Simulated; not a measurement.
# PtSe2 (P-3m1): check of PAW against all-electron LAPW from a Python script

How well does PAW follow the all-electron answer for PtSe2 (P-3m1)? Wanted for PtSe2 (P-3m1): a check of PAW against all-electron LAPW.

The COD entry's cell or inner coordinates are ideal or old and differ from later refinements, so a difference from it is no clean test against experiment.

All numbers are computed with the Python package of the program. The levels of theory stand in the script.

## (1) Starting point

It takes space group P-3m1 (No. 164, trigonal). The conventional cell has a = 3.724 Å, b = 3.724 Å, c = 5.062 Å, α = 90.00°, β = 90.00°, γ = 120.00°. Pt (site symmetry -3m) is surrounded by 6 Se at 2.49 Å. Se (site symmetry 3m) has 3 Pt at 2.49 Å as nearest neighbours.

The script reads ptse2.xyz:

```xyz
3
Lattice="3.724 0.0 0.0 -1.862 3.2250786 0.0 0.0 0.0 5.062" Properties=species:S:1:pos:R:3 pbc="T T T"
Pt    0.00000000    0.00000000    0.00000000
Se   -0.00000000    2.15005240    1.26550000
Se    1.86200000    1.07502620    3.79650000
```

## (2) Script

Contents of paw_lapw.py:

```python
import dft as az
import numpy as np
import pandas as pd


def count_gap(report):
    # lowest empty less highest filled band, counting bands; zero where they overlap
    return max(report.get("gap_by_band_count_ev") or 0.0, 0.0)

crystal = az.Crystal.from_extxyz("ptse2.xyz")

setup = (
    crystal.calculation()
    .functional("pbesol")
    .kpoints(length=26)
    .occupations(az.OccupationsMethod.GAUSSIAN, width=0.05)
    .stress()
    .forces()
    .band_table()
)
variants = {
    "PAW": setup.pseudopotentials("paw"),
    "LAPW": setup.pseudopotentials("all_electron", lapw=True),
}
rows = []
for label, variant in variants.items():
    r = variant.run(threads=1, pin="off").report
    levels = np.array(r["eigenvalues_ev"][0]) - r["fermi_energy_ev"]
    print(label, "levels at the first k-point near E_F:", np.round(levels[np.abs(levels) < 5], 3))
    rows.append((label, r["n_electrons"], np.trace(r["stress_gpa"]) / 3, float(np.abs(r["forces_ev_ang"]).max()), count_gap(r)))
print(pd.DataFrame(rows, columns=["treatment", "electrons in bands", "P GPa", "max force component eV/A", "gap by band count eV"]).round(4).to_string(index=False))
```

## (3) What the engine is handed

The engine receives this input (first run):

```yaml
crystal:
  lattice:
    - [3.724, 0.0, 0.0]
    - [-1.862, 3.2250786, 0.0]
    - [0.0, 0.0, 5.062]
  atoms:
    - { symbol: Pt, position: [0.0, 0.0, 0.0] }
    - { symbol: Se, position: [0.3333333333333333, 0.6666666666666666, 0.25] }
    - { symbol: Se, position: [0.6666666666666666, 0.3333333333333333, 0.75] }
kpoints:
  mp_grid:
    grid: [8, 8, 5]
hamiltonian:
  xc: pbesol
  pseudopotentials:
    kind: paw
scf:
  occupations:
    method: gaussian
    width: 0.05
output:
  forces: true
  stress: true
  eigenvalues: true
```

## (4) Running it

On the command line:

```
$ python paw_lapw.py
```

The program printed:

```text
DeckWarning: basis.ecutwfc = 420 eV, auto-derived from the records' recommended cutoffs: set by Pt (normal level)
PAW levels at the first k-point near E_F: [-4.097 -4.097 -2.649 -1.126 -1.126  0.353  1.402  1.402  3.435  4.031]
LAPW levels at the first k-point near E_F: [-4.098 -4.098 -2.652 -1.128 -1.128  0.351  1.401  1.401  3.431  4.033]
treatment  electrons in bands  P GPa  max force component eV/A  gap by band count eV
      PAW                50.0 2.1283                    0.3324                   0.0
     LAPW                96.0 2.1357                    0.3296                   0.0
```

(Warnings from the package without file and line.)

Wall time 55 s (1 thread of Arm Neoverse V2, shared host); peak memory 0.72 GiB.

## (5) Inputs of later runs

The engine's inputs for the other runs:

Run 2, against run 1:

```diff
@@ -16 +16,2 @@
-    kind: paw
+    kind: all_electron
+    lapw: {}
```

## (6) Run by run

From the records of these 2 runs:

```tsv
run	potentials	energy (eV/atom)	pressure (GPa)	SCF cycles	CPU time (s)
1	paw	-7744.4833	2.13	6	3.7
2	all_electron	-210993.6630	2.14	8	50
```

Energies are free energies F = E - TS of the smeared occupations. Totals hang on method, basis and potentials, so only like runs compare.

## (7) What came out

| quantity | value |
| --- | --- |
| runs compared | 2 |
| difference in pressure | 0.01 GPa |

**Reading.** PAW gives 2.128 GPa and LAPW 2.136 GPa, 0.007 GPa apart. They took 3.7 and 49.8 s of processor time. Reading the output:
- Spin is left out of this run.
- For a metal this k-point mesh is coarse: on a finer one energies can move by several to tens of meV an atom and pressures by half a GPa or more, differences at one mesh by less.
- Of the deposited cell: the entry's cell lengths or inner coordinates differ somewhat from later room-temperature determinations.
- Pressure is positive in compression; the treatments may keep other shells as core, so totals and counts of electrons can differ. Spin-orbit coupling is left out, though heavy elements are present.
